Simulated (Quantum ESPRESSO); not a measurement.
# KSr3 (P1) in Quantum ESPRESSO: reference runs

Aim: a first look at KSr3 with PBE, on the cell as given.

Everything below comes from runs of Quantum ESPRESSO 7.5. Logs are shortened: lines on timing, memory, paths and dates and some standing lists are left out, and cuts for length are marked.

### Step 1. The crystal as given

The typed cell holds 4 atoms: a = 6.923 Å, b = 6.923 Å, c = 6.923 Å, α = 60.00°, β = 60.00°, γ = 60.00°.

The cell comes from a database or a generator and needn't be the stable form of this composition.

### Step 2. Single point, PBE

The input, pw.in:

```
&CONTROL
  calculation = 'scf'
  prefix = 'pwscf'
  outdir = './tmp'
  pseudo_dir = './pseudo'
  tprnfor = .true.
  tstress = .true.
  disk_io = 'nowf'
/
&SYSTEM
  ibrav = 0
  nat = 4
  ntyp = 2
  ecutwfc = 60
  ecutrho = 480
  nbnd = 28
  occupations = 'smearing'
  smearing = 'fd'
  degauss = 0.00367493
/
&ELECTRONS
  conv_thr = 8d-10
  electron_maxstep = 120
  mixing_beta = 0.5
/
ATOMIC_SPECIES
K     39.0983 K.pbe-spn-kjpaw_psl.1.0.0.UPF
Sr    87.6200 Sr_pbe_v1.uspp.F.UPF
CELL_PARAMETERS angstrom
   0.0000000000    4.8953310000    4.8953310000
   4.8953310000    0.0000000000    4.8953310000
   4.8953310000    4.8953310000    0.0000000000
ATOMIC_POSITIONS crystal
K      0.9970598700    0.0014815600    0.0031602000
Sr     0.2554769800    0.2465617500    0.2479841000
Sr     0.7481872400    0.7547490900    0.7463513200
Sr     0.4992759100    0.4972076000    0.5025043800
K_POINTS automatic
5 5 5 0 0 0
```

Potentials or basis: SSSP 1.3 efficiency PBE.

Started as:

```
$ OMP_NUM_THREADS=1 pw.x -in pw.in > pw.out
```

pw.out:

```text
This program is part of the open-source Quantum ESPRESSO suite
     for quantum simulation of materials; please cite
         "P. Giannozzi et al., J. Phys.:Condens. Matter 21 395502 (2009);
         "P. Giannozzi et al., J. Phys.:Condens. Matter 29 465901 (2017);
         "P. Giannozzi et al., J. Chem. Phys. 152 154105 (2020);
     in publications or presentations arising from this work. More details at

     file K.pbe-spn-kjpaw_psl.1.0.0.UPF: wavefunction(s)  3S renormalized

     G-vector sticks info
     --------------------
     sticks:   dense  smooth     PW     G-vecs:    dense   smooth      PW
     Sum        5647    2839    769               280737    99293   14331

     Using Slab Decomposition

     bravais-lattice index     =            0
     lattice parameter (alat)  =      13.0827  a.u.
     unit-cell volume          =    1583.3349 (a.u.)^3
     number of atoms/cell      =            4
     number of atomic types    =            2
     number of electrons       =        39.00
     number of Kohn-Sham states=           28
     kinetic-energy cutoff     =      60.0000  Ry
     charge density cutoff     =     480.0000  Ry
     scf convergence threshold =      8.0E-10
     mixing beta               =       0.5000
     number of iterations used =            8  plain     mixing
     Exchange-correlation= SLA  PW   PBE  PBE
                           (   1   4   3   4   0   0   0)

     celldm(1)=  13.082656  celldm(2)=   0.000000  celldm(3)=   0.000000
     celldm(4)=   0.000000  celldm(5)=   0.000000  celldm(6)=   0.000000

     crystal axes: (cart. coord. in units of alat)
               a(1) = (   0.000000   0.707107   0.707107 )
               a(2) = (   0.707107   0.000000   0.707107 )
               a(3) = (   0.707107   0.707107   0.000000 )

     reciprocal axes: (cart. coord. in units 2 pi/alat)
               b(1) = ( -0.707107  0.707107  0.707107 )
               b(2) = (  0.707107 -0.707107  0.707107 )
               b(3) = (  0.707107  0.707107 -0.707107 )

     PseudoPot. # 1 for K  read from file:
     K.pbe-spn-kjpaw_psl.1.0.0.UPF
     Pseudo is Projector augmented-wave + core cor, Zval =  9.0
     Generated using "atomic" code by A. Dal Corso  v.5.1
     Shape of augmentation charge: PSQ
     Using radial grid of 1165 points,  6 beta functions with:
                l(1) =   0
                l(2) =   0
                l(3) =   1
                l(4) =   1
                l(5) =   2
                l(6) =   2
     Q(r) pseudized with 0 coefficients

     PseudoPot. # 2 for Sr read from file:
     Sr_pbe_v1.uspp.F.UPF
     Pseudo is Ultrasoft + core correction, Zval = 10.0
     Generated by new atomic code, or converted to UPF format
     Using radial grid of  883 points,  6 beta functions with:
                l(1) =   0
                l(2) =   0
                l(3) =   1
                l(4) =   1
                l(5) =   2
                l(6) =   2
     Q(r) pseudized with  6 coefficients,  rinner =    1.400   1.400   1.400
                                                       1.400   1.400

     atomic species   valence    mass     pseudopotential
     K                 9.00    39.09830     K ( 1.00)
     Sr               10.00    87.62000     Sr( 1.00)

     No symmetry found

   Cartesian axes

     site n.     atom                  positions (alat units)
         1        K      tau(   1) = (   0.0032822   0.7072624   0.7060754  )
         2        Sr     tau(   2) = (   0.3496967   0.3560007   0.3549950  )
         3        Sr     tau(   3) = (   1.0614383   1.0567984   1.0627365  )
         4        Sr     tau(   4) = (   0.7069031   0.7083656   0.7046202  )

     number of k points=    63  Fermi-Dirac smearing, width (Ry)=  0.0037
                       cart. coord. in units 2pi/alat
        k(    1) = (   0.0000000   0.0000000   0.0000000), wk =   0.0160000
        k(    2) = (   0.1414214   0.1414214  -0.1414214), wk =   0.0320000
        k(    3) = (   0.2828427   0.2828427  -0.2828427), wk =   0.0320000
        k(    4) = (   0.2828427  -0.0000000   0.0000000), wk =   0.0320000
        k(    5) = (   0.4242641   0.1414214  -0.1414214), wk =   0.0320000
        k(    6) = (  -0.1414214  -0.4242641   0.4242641), wk =   0.0320000
[... 55 lines left out ...]
        k(   62) = (   0.7071068  -0.1414214  -0.4242641), wk =   0.0320000
        k(   63) = (  -0.7071068   0.1414214  -0.4242641), wk =   0.0320000

     Dense  grid:   280737 G-vectors     FFT dimensions: (  96,  96,  96)

     Smooth grid:    99293 G-vectors     FFT dimensions: (  72,  72,  72)

     Initial potential from superposition of free atoms

     starting charge      38.8802, renormalised to      39.0000

     negative rho (up, down):  1.917E-01 0.000E+00
     Starting wfcs are   47 randomized atomic wfcs

     Self-consistent Calculation

     iteration #  1     ecut=    60.00 Ry     beta= 0.50
     Davidson diagonalization with overlap
     ethr =  1.00E-02,  avg # of iterations =  3.1

     Threshold (ethr) on eigenvalues was too large:
     Diagonalizing with lowered threshold

     Davidson diagonalization with overlap
     ethr =  1.58E-04,  avg # of iterations =  4.2

     negative rho (up, down):  1.937E-01 0.000E+00

     total energy              =    -323.41336328 Ry
     estimated scf accuracy    <       0.06607742 Ry

     iteration #  2     ecut=    60.00 Ry     beta= 0.50
     Davidson diagonalization with overlap
     ethr =  1.69E-04,  avg # of iterations =  2.0
[... 60 lines left out ...]
     iteration #  9     ecut=    60.00 Ry     beta= 0.50
     Davidson diagonalization with overlap
     ethr =  5.03E-12,  avg # of iterations =  4.0

     negative rho (up, down):  1.991E-01 0.000E+00

     End of self-consistent calculation

          k = 0.0000 0.0000 0.0000 ( 12387 PWs)   bands (ev):

   -32.7414 -32.7392 -32.5874 -27.0905 -14.7166 -14.7163 -14.7159 -14.7094
   -14.7082 -14.7077 -14.5562 -14.5546 -14.5527 -10.6024 -10.6010 -10.5993
     0.8913   4.4048   4.4053   4.6533   4.6560   4.6586   4.8120   4.8156
     4.8189   6.8295   6.9042   6.9249

          k = 0.1414 0.1414-0.1414 ( 12395 PWs)   bands (ev):

   -32.7411 -32.7394 -32.5875 -27.0905 -14.7215 -14.7188 -14.7176 -14.7079
   -14.7076 -14.7021 -14.5566 -14.5544 -14.5517 -10.6025 -10.6011 -10.5993
     1.1234   3.9506   4.4441   4.4463   4.6320   4.6322   4.6668   4.9517
     4.9524   6.5993   6.6582   6.6911
[... 15 lines left out ...]
          k = 0.4243 0.1414-0.1414 ( 12422 PWs)   bands (ev):

   -32.7406 -32.7397 -32.5876 -27.0905 -14.7283 -14.7278 -14.7179 -14.7025
   -14.7008 -14.7005 -14.5600 -14.5513 -14.5499 -10.6028 -10.6012 -10.5993
     1.7078   3.2782   3.8915   4.0611   4.5039   4.7913   4.8846   5.2755
     5.3694   6.1355   6.1719   6.4950

          k =-0.1414-0.4243 0.4243 ( 12430 PWs)   bands (ev):

   -32.7402 -32.7401 -32.5877 -27.0905 -14.7277 -14.7252 -14.7152 -14.7103
   -14.7036 -14.6976 -14.5568 -14.5521 -14.5508 -10.6027 -10.6013 -10.5994
     2.1991   2.6525   3.6967   4.1741   4.4590   4.8490   5.2913   5.3184
     5.3770   5.8512   6.0077   6.0196

          k = 0.0000-0.2828 0.2828 ( 12422 PWs)   bands (ev):

   -32.7408 -32.7396 -32.5876 -27.0905 -14.7270 -14.7206 -14.7174 -14.7092
   -14.7047 -14.6984 -14.5566 -14.5535 -14.5514 -10.6024 -10.6012 -10.5996
     1.4947   3.6176   3.7342   4.4161   4.4477   4.8615   4.8714   5.1264
     5.1746   6.1065   6.4471   6.6846
[... 8 lines left out ...]
          k = 0.0000-0.5657 0.5657 ( 12432 PWs)   bands (ev):

   -32.7403 -32.7399 -32.5877 -27.0905 -14.7336 -14.7333 -14.7196 -14.7013
   -14.6974 -14.6937 -14.5622 -14.5494 -14.5489 -10.6028 -10.6011 -10.5995
     2.6717   2.7494   3.1017   3.7371   4.4869   4.8767   5.1885   5.5544
     5.5817   5.7550   6.0962   6.6278

          k =-0.1414-0.4243 0.7071 ( 12454 PWs)   bands (ev):

   -32.7403 -32.7400 -32.5877 -27.0905 -14.7350 -14.7229 -14.7202 -14.7095
   -14.6966 -14.6951 -14.5586 -14.5531 -14.5483 -10.6027 -10.6012 -10.5994
     2.2962   3.1080   3.2243   3.6184   4.8444   4.8650   4.9464   5.4180
     5.5483   5.8370   6.1158   6.5499

          k =-0.1414-0.1414-0.1414 ( 12395 PWs)   bands (ev):

   -32.7411 -32.7394 -32.5875 -27.0905 -14.7215 -14.7188 -14.7178 -14.7078
   -14.7075 -14.7019 -14.5563 -14.5547 -14.5518 -10.6024 -10.6012 -10.5993
     1.1236   3.9505   4.4450   4.4466   4.6322   4.6324   4.6649   4.9504
     4.9508   6.5999   6.6605   6.6939
[... 71 lines left out ...]
          k = 0.1414 0.4243 0.1414 ( 12422 PWs)   bands (ev):

   -32.7406 -32.7397 -32.5876 -27.0905 -14.7283 -14.7279 -14.7179 -14.7024
   -14.7010 -14.7003 -14.5599 -14.5516 -14.5497 -10.6025 -10.6015 -10.5992
     1.7082   3.2778   3.8890   4.0632   4.5047   4.7917   4.8834   5.2751
     5.3654   6.1317   6.1807   6.4959

          k =-0.1414-0.4243 0.1414 ( 12422 PWs)   bands (ev):

   -32.7406 -32.7397 -32.5876 -27.0905 -14.7296 -14.7269 -14.7175 -14.7035
   -14.7003 -14.6999 -14.5600 -14.5525 -14.5488 -10.6023 -10.6017 -10.5992
     1.7086   3.2748   3.9034   4.0505   4.5043   4.7960   4.8833   5.2679
     5.3654   6.1426   6.1546   6.5222

          k = 0.1414-0.4243-0.1414 ( 12422 PWs)   bands (ev):

   -32.7406 -32.7397 -32.5876 -27.0905 -14.7293 -14.7270 -14.7175 -14.7033
   -14.7005 -14.7002 -14.5603 -14.5520 -14.5488 -10.6029 -10.6012 -10.5992
     1.7072   3.2768   3.9050   4.0494   4.5023   4.7937   4.8873   5.2720
     5.3758   6.1388   6.1511   6.5095

          k =-0.1414 0.4243-0.1414 ( 12422 PWs)   bands (ev):

   -32.7406 -32.7397 -32.5876 -27.0905 -14.7286 -14.7278 -14.7180 -14.7026
   -14.7008 -14.7000 -14.5597 -14.5515 -14.5502 -10.6024 -10.6013 -10.5995
     1.7100   3.2755   3.8868   4.0646   4.5071   4.7946   4.8779   5.2688
     5.3510   6.1395   6.1865   6.5125

          k =-0.1414-0.1414 0.4243 ( 12422 PWs)   bands (ev):

   -32.7406 -32.7397 -32.5876 -27.0905 -14.7291 -14.7273 -14.7176 -14.7031
   -14.7006 -14.7001 -14.5601 -14.5514 -14.5496 -10.6029 -10.6010 -10.5994
     1.7082   3.2766   3.8971   4.0559   4.5040   4.7933   4.8839   5.2717
     5.3675   6.1400   6.1641   6.5079

          k = 0.1414-0.1414-0.4243 ( 12422 PWs)   bands (ev):

   -32.7406 -32.7397 -32.5876 -27.0905 -14.7284 -14.7276 -14.7177 -14.7027
   -14.7010 -14.7004 -14.5604 -14.5506 -14.5502 -10.6031 -10.6008 -10.5993
     1.7067   3.2790   3.8974   4.0561   4.5020   4.7907   4.8880   5.2771
     5.3786   6.1324   6.1640   6.4930
[... 225 lines left out ...]
          k =-0.4243 0.7071-0.1414 ( 12454 PWs)   bands (ev):

   -32.7403 -32.7400 -32.5877 -27.0905 -14.7350 -14.7229 -14.7205 -14.7092
   -14.6970 -14.6948 -14.5585 -14.5526 -14.5488 -10.6027 -10.6010 -10.5997
     2.2995   3.1086   3.2148   3.6232   4.8415   4.8728   4.9420   5.4097
     5.5467   5.8328   6.1222   6.5506

          k =-0.4243-0.7071 0.1414 ( 12454 PWs)   bands (ev):

   -32.7403 -32.7400 -32.5877 -27.0905 -14.7351 -14.7226 -14.7203 -14.7098
   -14.6966 -14.6950 -14.5588 -14.5531 -14.5480 -10.6030 -10.6011 -10.5993
     2.2932   3.1088   3.2312   3.6143   4.8466   4.8593   4.9491   5.4250
     5.5499   5.8401   6.1110   6.5493

          k = 0.7071-0.1414-0.4243 ( 12454 PWs)   bands (ev):

   -32.7403 -32.7400 -32.5877 -27.0905 -14.7351 -14.7225 -14.7204 -14.7099
   -14.6965 -14.6951 -14.5586 -14.5534 -14.5479 -10.6027 -10.6015 -10.5992
     2.2941   3.1085   3.2291   3.6156   4.8452   4.8618   4.9485   5.4237
     5.5484   5.8390   6.1122   6.5499

          k =-0.7071 0.1414-0.4243 ( 12454 PWs)   bands (ev):

   -32.7403 -32.7400 -32.5877 -27.0905 -14.7350 -14.7227 -14.7206 -14.7095
   -14.6967 -14.6950 -14.5584 -14.5530 -14.5485 -10.6024 -10.6016 -10.5994
     2.2988   3.1084   3.2171   3.6222   4.8416   4.8717   4.9434   5.4116
     5.5460   5.8332   6.1206   6.5507

     the Fermi energy is     4.2109 ev

!    total energy              =    -323.41816068 Ry
     estimated scf accuracy    <          1.1E-10 Ry
     smearing contrib. (-TS)   =      -0.00211460 Ry
     internal energy E=F+TS    =    -323.41604608 Ry

     The total energy is F=E-TS. E is the sum of the following terms:
     one-electron contribution =    -113.14831958 Ry
     hartree contribution      =      60.38229923 Ry
     xc contribution           =     -65.50301964 Ry
     ewald contribution        =    -149.72706521 Ry
     one-center paw contrib.   =     -55.41994088 Ry

     convergence has been achieved in   9 iterations

     negative rho (up, down):  1.991E-01 0.000E+00

     Forces acting on atoms (cartesian axes, Ry/au):

     atom    1 type  1   force =    -0.00140130   -0.00018935    0.00074396
     atom    2 type  2   force =     0.00167735   -0.00056126   -0.00109266
     atom    3 type  2   force =     0.00009104    0.00157321   -0.00132285
     atom    4 type  2   force =    -0.00036710   -0.00082260    0.00167154

     Total force =     0.003836     Total SCF correction =     0.000013

     Computing stress (Cartesian axis) and pressure

     negative rho (up, down):  1.991E-01 0.000E+00
          total   stress  (Ry/bohr**3)                   (kbar)     P=       -0.47
  -0.00000319  -0.00000013   0.00000060           -0.47       -0.02        0.09
  -0.00000013  -0.00000311  -0.00000058           -0.02       -0.46       -0.09
   0.00000060  -0.00000058  -0.00000326            0.09       -0.09       -0.48

=------------------------------------------------------------------------------=
   JOB DONE.
=------------------------------------------------------------------------------=
```

Run time: 5 min. Hardware: 1 thread of AMD EPYC 9R14 (Zen 4), shared host; peak memory 1.3 GiB.

Results:

| Item | Value |
| --- | --- |
| Free energy | -4400.3282 eV |
| Pressure | 0.0 GPa |
| Largest force | 0.053 eV/Å |
| Band gap on the k mesh | none (metal or under the smearing width) |

Forces in eV/Å, atoms in the order of the input:
```
K   -0.036 -0.005  0.019
Sr   0.043 -0.014 -0.028
Sr   0.002  0.040 -0.034
Sr  -0.009 -0.021  0.043
```

Levels at points of the mesh, in eV from the Fermi level:
| k point | band 18 | band 19 | band 20 | band 21 | band 22 | band 23 |
| --- | --- | --- | --- | --- | --- | --- |
| (0.00, 0.00, 0.00) | 0.19 | 0.19 | 0.44 | 0.45 | 0.45 | 0.60 |
